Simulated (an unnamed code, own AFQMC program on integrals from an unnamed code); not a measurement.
# SiGeH₃ (doublet): quantum Monte Carlo beside coupled cluster at scale of all distances = 1.000, cc-pVDZ, part 2 of 2

unnamed code, Gaussian basis, and an in-house AFQMC program on its integrals; all values are calculated; cc-pVDZ, frozen cores. The steps go on from the part before.

**8. CCSD(T) on UHF**

File in.yaml:

```yaml
crystal:
  periodic: [false, false, false]
  atoms:
    - {symbol: Si, position_ang: [-0.005941, 0.000000, 1.692878]}
    - {symbol: Ge, position_ang: [-0.001466, 0.000000, -0.747359]}
    - {symbol: H, position_ang: [1.461722, -0.000031, 1.996378]}
    - {symbol: H, position_ang: [-0.595235, 1.204279, 2.346671]}
    - {symbol: H, position_ang: [-0.595286, -1.204254, 2.346671]}
basis:
  gaussian: {orbitals: cc-pVDZ}
magnetization: {spin_polarized: true, initial_magnetization: 1}
correlation: {method: ccsd_t, electrons: outside_noble_gas, hamiltonian_folder: ham}
```

Run with:

```
$ dft run in.yaml --threads 1 --pin off --events-out ev --progress --plain --max-ram 1382MiB
```

What it wrote:

```text
Functional definition: HF
  name "HF"
  cite "Fock, Z. Phys. 61, 126 (1930) doi:10.1007/BF01340294"
  parent pbe
  exchange = exact_x
  correlation = 0
640 factors; integrals over basis functions are off by at most 1.2e-3 eV
mean field evaluation 1: about -64380.1312 eV, gradient 8.1e0 eV
mean field evaluation 2: about -64380.1328 eV, gradient 8.1e0 eV
mean field evaluation 4: about -64381.1653 eV, gradient 8.7e-1 eV
mean field evaluation 8: about -64381.1781 eV, gradient 2.8e-2 eV
mean field evaluation 16: about -64381.1495 eV, gradient 3.9e-1 eV
mean field evaluation 32: about -64381.1758 eV, gradient 2.6e-2 eV
mean field evaluation 64: about -64381.1776 eV, gradient 8.5e-3 eV
mean field evaluation 96: about -64381.1784 eV, gradient 4.2e-2 eV
mean field evaluation 128: about -64381.1772 eV, gradient 2.0e-2 eV
mean field evaluation 160: about -64381.0899 eV, gradient 4.7e-4 eV
mean field evaluation 192: about -64379.7144 eV, gradient 6.5e-2 eV
mean field evaluation 224: about -64378.4499 eV, gradient 5.3e-3 eV
mean field evaluation 256: about -64379.7292 eV, gradient 5.6e-2 eV
mean field evaluation 288: about -64378.3056 eV, gradient 2.7e0 eV
mean field evaluation 320: about -64381.1779 eV, gradient 1.8e-2 eV
mean field evaluation 352: about -64381.1770 eV, gradient 2.9e-2 eV
mean field evaluation 384: about -64379.7295 eV, gradient 1.4e-2 eV
mean field evaluation 416: about -64378.4468 eV, gradient 3.7e-1 eV
mean field -64381.17974657 eV, -2365.9647165553 hartree, gradient 2.9e-6 eV, S^2 0.808646; 15 other end points of the search recorded, 0 dependent functions left out
determinant -64381.17974657 eV, -2365.9647165553 hartree, with singles and doubles -64386.64709732 eV, -2366.1656379898 hartree
determinant -64381.08988549 eV, -2365.9614142217 hartree, with singles and doubles -64386.56464070 eV, -2366.1626077646 hartree
determinant -64379.80837415 eV, -2365.9143195484 hartree, with singles and doubles -64384.97476812 eV, -2366.1041810252 hartree
determinant -64379.72953806 eV, -2365.9114223756 hartree, with singles and doubles -64384.97962548 eV, -2366.1043595297 hartree
determinant -64379.71392669 eV, -2365.9108486684 hartree, with singles and doubles -64384.96794303 eV, -2366.1039302077 hartree
determinant -64378.65479591 eV, -2365.8719263300 hartree, with singles and doubles -64384.13822178 eV, -2366.0734385142 hartree
determinant -64378.44986235 eV, -2365.8643951608 hartree, with singles and doubles -64383.94390470 eV, -2366.0662974932 hartree
determinant -64381.17974657 eV, -2365.9647165553 hartree, with singles and doubles -64386.65358278 eV, -2366.1658763259 hartree
determinant -64381.08988549 eV, -2365.9614142217 hartree, with singles and doubles -64386.56452019 eV, -2366.1626033361 hartree
19 core orbitals not correlated: weight in the atoms' cores, before any rotation towards them, 1.000 or more for the frozen orbitals, at most 0.000 for the correlated occupied ones
reference -64381.17974657 eV, -2365.9647165553 hartree; 6, 5 occupied and 35, 36 virtual orbitals, 640 factors
second order -4.30041756 eV of doubles, -0.00000000 eV of singles
cycle   1  -5.47383921 eV  change   -3.0e-6 eV  update   4.9e-6
perturbative correction -0.13967966 eV, -0.0051331327 hartree
Total energy: -64386.79326543 eV, -2366.1710095686 hartree
```

It took 64 s on 1 thread of AMD EPYC, shared host.

From the report: ⟨S²⟩ of the determinant 0.809 (pure doublet: 0.75); correlation -5.6135 eV; T1 0.032; largest double amplitude 0.06.

This run also writes the integrals to the folder ham.

**9. Phaseless AFQMC, CISD trial on UHF**

It reads the integrals that the CCSD(T) run on this determinant wrote.

Run with:

```
$ afqmc ham --method phaseless --trial cisd --walkers 60 --populations 1 --least-time 40 --time-step 0.005 --steps-per-block 50 --equilibration-blocks 28 --max-blocks 300 --target-error 0.0004 --factor-cut 1e-05 --start spin_pure --seed 7064 --release-times 0.24,0.51,0.99,1.62,2.4 --release-step 0.03 --release-every 4 --taylor-order 6
```

What it wrote:

```text
orbitals 41  electrons 6 5  factors 314 of 640
reference energy -2365.96471656 Eh
CCSD correlation -0.20115973 Eh in 16 cycles, weight of the determinant in the CISD state 0.8535
energy of the start -2366.162438 Eh
 block  time / (1/Eh)  mean weight  energy / Eh
     1     0.250  0.9988  -2366.160696
     2     0.500  1.0023  -2366.162620
     3     0.750  0.9987  -2366.163506
     4     1.000  0.9992  -2366.164705
     5     1.250  0.9998  -2366.164557
     6     1.500  1.0003  -2366.164578
     7     1.750  0.9988  -2366.168039
     8     2.000  0.9982  -2366.169418
     9     2.250  0.9997  -2366.171421
    10     2.500  1.0005  -2366.171645
    13     3.250  1.0005  -2366.171642
    19     4.750  0.9979  -2366.173780
    25     6.250  0.9982  -2366.170231
    31     7.750  0.9998  -2366.171284
    37     9.250  0.9996  -2366.165330
    43    10.750  1.0011  -2366.171257
    49    12.250  1.0002  -2366.170235
    55    13.750  1.0023  -2366.172510
    61    15.250  1.0029  -2366.173382
    67    16.750  0.9994  -2366.167560
    73    18.250  1.0000  -2366.170939
    79    19.750  1.0010  -2366.175311
    85    21.250  1.0006  -2366.174620
    91    22.750  1.0006  -2366.174655
    97    24.250  1.0003  -2366.170255
   103    25.750  1.0003  -2366.177868
   109    27.250  1.0014  -2366.170111
   115    28.750  1.0000  -2366.171871
   121    30.250  1.0006  -2366.172529
   127    31.750  1.0018  -2366.166444
   133    33.250  1.0016  -2366.170003
   139    34.750  1.0004  -2366.169257
   145    36.250  0.9994  -2366.169528
   151    37.750  1.0000  -2366.173636
   157    39.250  0.9997  -2366.170521
   163    40.750  0.9993  -2366.167554
   169    42.250  0.9997  -2366.170854
   175    43.750  1.0012  -2366.180221
   181    45.250  0.9990  -2366.174254
   187    46.750  1.0014  -2366.169247
   193    48.250  1.0008  -2366.173629
   199    49.750  1.0002  -2366.177963
   205    51.250  0.9998  -2366.172353
   211    52.750  0.9994  -2366.173962
   217    54.250  0.9994  -2366.171104
   223    55.750  1.0013  -2366.169732
   229    57.250  1.0008  -2366.172108
   235    58.750  1.0002  -2366.174798
   241    60.250  0.9996  -2366.175386
   247    61.750  0.9982  -2366.170690
blocks merged  error / Eh  count
     1  0.000231  220
     2  0.000287  110
     4  0.000335  55
     8  0.000390  27
    16  0.000424  13
released: time / (1/Eh)  energy / Eh  error  mean overlap
  0.24  -2366.172407  0.000414  0.9919
  0.51  -2366.172425  0.000334  0.9877
  0.99  -2366.172433  0.000413  0.9898
  1.62  -2366.172847  0.000399  0.9883
  2.40  -2366.172604  0.000571  1.0052
energy -2366.172030 +/- 0.000390 Eh
```

Hardware: 1 thread of AMD EPYC, shared host.

Energy -64386.8210 ± 0.0106 eV. Caveats: constraint bias not in the error.

**10. Phaseless AFQMC, single-determinant trial on UHF**

It reads the integrals that the CCSD(T) run on this determinant wrote.

Run with:

```
$ afqmc ham --method phaseless --trial hf --walkers 120 --populations 1 --least-time 40 --time-step 0.005 --steps-per-block 20 --equilibration-blocks 112 --max-blocks 600 --target-error 0.0012000000000000001 --factor-cut 1e-05 --start spin_pure --seed 6306 --taylor-order 6
```

What it wrote:

```text
orbitals 41  electrons 6 5  factors 314 of 640
reference energy -2365.96471656 Eh
CCSD correlation -0.20115973 Eh in 16 cycles, weight of the determinant in the CISD state 0.8535
energy of the start -2365.965395 Eh
 block  time / (1/Eh)  mean weight  energy / Eh
     1     0.100  1.0003  -2365.997984
     2     0.200  1.0018  -2366.022269
     3     0.300  1.0006  -2366.041389
     4     0.400  1.0003  -2366.061086
     5     0.500  1.0000  -2366.078428
     6     0.600  1.0003  -2366.089744
     7     0.700  1.0025  -2366.098702
     8     0.800  0.9999  -2366.101978
     9     0.900  1.0022  -2366.109669
    10     1.000  0.9992  -2366.118296
    13     1.300  1.0004  -2366.131353
    25     2.500  1.0001  -2366.167129
    37     3.700  1.0005  -2366.178821
    49     4.900  0.9998  -2366.173833
    61     6.100  0.9999  -2366.161696
    73     7.300  1.0008  -2366.155489
    85     8.500  1.0008  -2366.150372
    97     9.700  1.0004  -2366.175680
   109    10.900  0.9993  -2366.151979
   121    12.100  0.9994  -2366.161552
   133    13.300  0.9996  -2366.160839
   145    14.500  0.9998  -2366.168361
   157    15.700  1.0001  -2366.167845
   169    16.900  0.9993  -2366.164107
   181    18.100  1.0000  -2366.172695
   193    19.300  1.0003  -2366.179753
   205    20.500  1.0003  -2366.169947
   217    21.700  0.9991  -2366.174663
   229    22.900  0.9988  -2366.158661
   241    24.100  1.0009  -2366.176142
   253    25.300  1.0005  -2366.180553
   265    26.500  1.0011  -2366.147451
   277    27.700  0.9996  -2366.165128
   289    28.900  1.0005  -2366.173156
   301    30.100  1.0000  -2366.165035
   313    31.300  1.0017  -2366.176684
   325    32.500  1.0001  -2366.178905
   337    33.700  1.0006  -2366.187144
   349    34.900  1.0017  -2366.176850
   361    36.100  1.0007  -2366.173745
   373    37.300  0.9993  -2366.177968
   385    38.500  0.9989  -2366.176047
   397    39.700  0.9982  -2366.165048
   409    40.900  0.9992  -2366.186022
   421    42.100  1.0009  -2366.171372
   433    43.300  1.0009  -2366.177662
   445    44.500  1.0010  -2366.189369
   457    45.700  0.9996  -2366.174949
   469    46.900  1.0000  -2366.148921
   481    48.100  0.9998  -2366.180206
   493    49.300  0.9977  -2366.155236
   505    50.500  0.9987  -2366.166208
blocks merged  error / Eh  count
     1  0.000504  400
     2  0.000674  200
     4  0.000874  100
     8  0.001052  50
    16  0.001170  25
    32  0.001389  12
energy -2366.171928 +/- 0.001170 Eh
```

Energy -64386.8183 ± 0.0318 eV. Caveats: constraint bias not in the error.

**11. Free-projection AFQMC, CISD trial on UHF**

It reads the integrals that the CCSD(T) run on this determinant wrote.

Run with:

```
$ afqmc ham --method free --trial cisd --walkers 60 --time-step 0.03 --max-blocks 80 --target-error 0.0004 --factor-cut 1e-05 --seed 4351 --times 0,0.21,0.42,0.81,1.2,1.8,2.4,3 --taylor-order 8
```

What it wrote:

```text
orbitals 41  electrons 6 5  factors 314 of 640
reference energy -2365.96471656 Eh
CCSD correlation -0.20115973 Eh in 16 cycles, weight of the determinant in the CISD state 0.8535
repeat  energy at the last time / Eh  error
    10  -2366.171765  0.001307
    20  -2366.172930  0.000873
    30  -2366.172545  0.000641
    40  -2366.172096  0.000518
    50  -2366.172283  0.000452
    60  -2366.172127  0.000400
time / (1/Eh)  energy / Eh  error  mean overlap
  0.00  -2366.165968  0.000133  1.1715
  0.21  -2366.168078  0.000170  1.1707
  0.42  -2366.169378  0.000170  1.1675
  0.81  -2366.170706  0.000204  1.1682
  1.20  -2366.171277  0.000262  1.1728
  1.80  -2366.171640  0.000277  1.1810
  2.40  -2366.172076  0.000344  1.2028
  3.00  -2366.172116  0.000391  1.2015
energy -2366.172116 +/- 0.000391 Eh
```

Hardware: 1 thread of AMD EPYC, shared host.

Energy -64386.8234 ± 0.0107 eV. Caveats: remainder of the start not in the error.

**12. AFQMC on the ladder**

On the UHF determinant, counted from CCSD(T) (a yardstick, not exact):

| level | energy (eV) | from CCSD(T) (kJ/mol) | statistical error (kJ/mol) |
| --- | --- | --- | --- |
| HF | -64381.1797 | +541.6 |  |
| MP2 | -64385.4802 | +126.7 |  |
| CCSD | -64386.6536 | +13.5 |  |
| CCSD(T) | -64386.7933 | 0.0 |  |
| Phaseless AFQMC, CISD trial, step 0.005, 60 walkers | -64386.8210 | -2.7 | 1.0 |
| Phaseless AFQMC, single-determinant trial, step 0.005, 120 walkers | -64386.8183 | -2.4 | 3.1 |
| Free-projection AFQMC, CISD trial, step 0.03, 60 walkers | -64386.8234 | -2.9 | 1.0 |

The functionals' totals stand on their own zeros and serve differences with other points: PBE -64429.095 eV; r2SCAN -64440.737 eV; PBE0 -64431.426 eV; B3LYP -64443.884 eV; wB97M-V -64437.960 eV; B2PLYP -64426.967 eV.

**13. What came out**

This closing draws on all 2 parts.

| quantity | value |
| --- | --- |
| Phaseless AFQMC, CISD trial on UHF from CCSD(T) | -2.7 ± 1.0 kJ/mol |
| Phaseless AFQMC, single-determinant trial on UHF from CCSD(T) | -2.4 ± 3.1 kJ/mol |
| Free-projection AFQMC, CISD trial on UHF from CCSD(T) | -2.9 ± 1.0 kJ/mol |

**Reading.** On UHF the phaseless walk with the CISD trial lies -2.7 kJ/mol from CCSD(T), within three error bars. Free projection has no constraint; at the last time it gives -2.9 ± 1.0 kJ/mol, and from a start that isn't spin pure other spins can mix in. Error bars are statistical and leave out the constraint, the time step and what remains of the start.
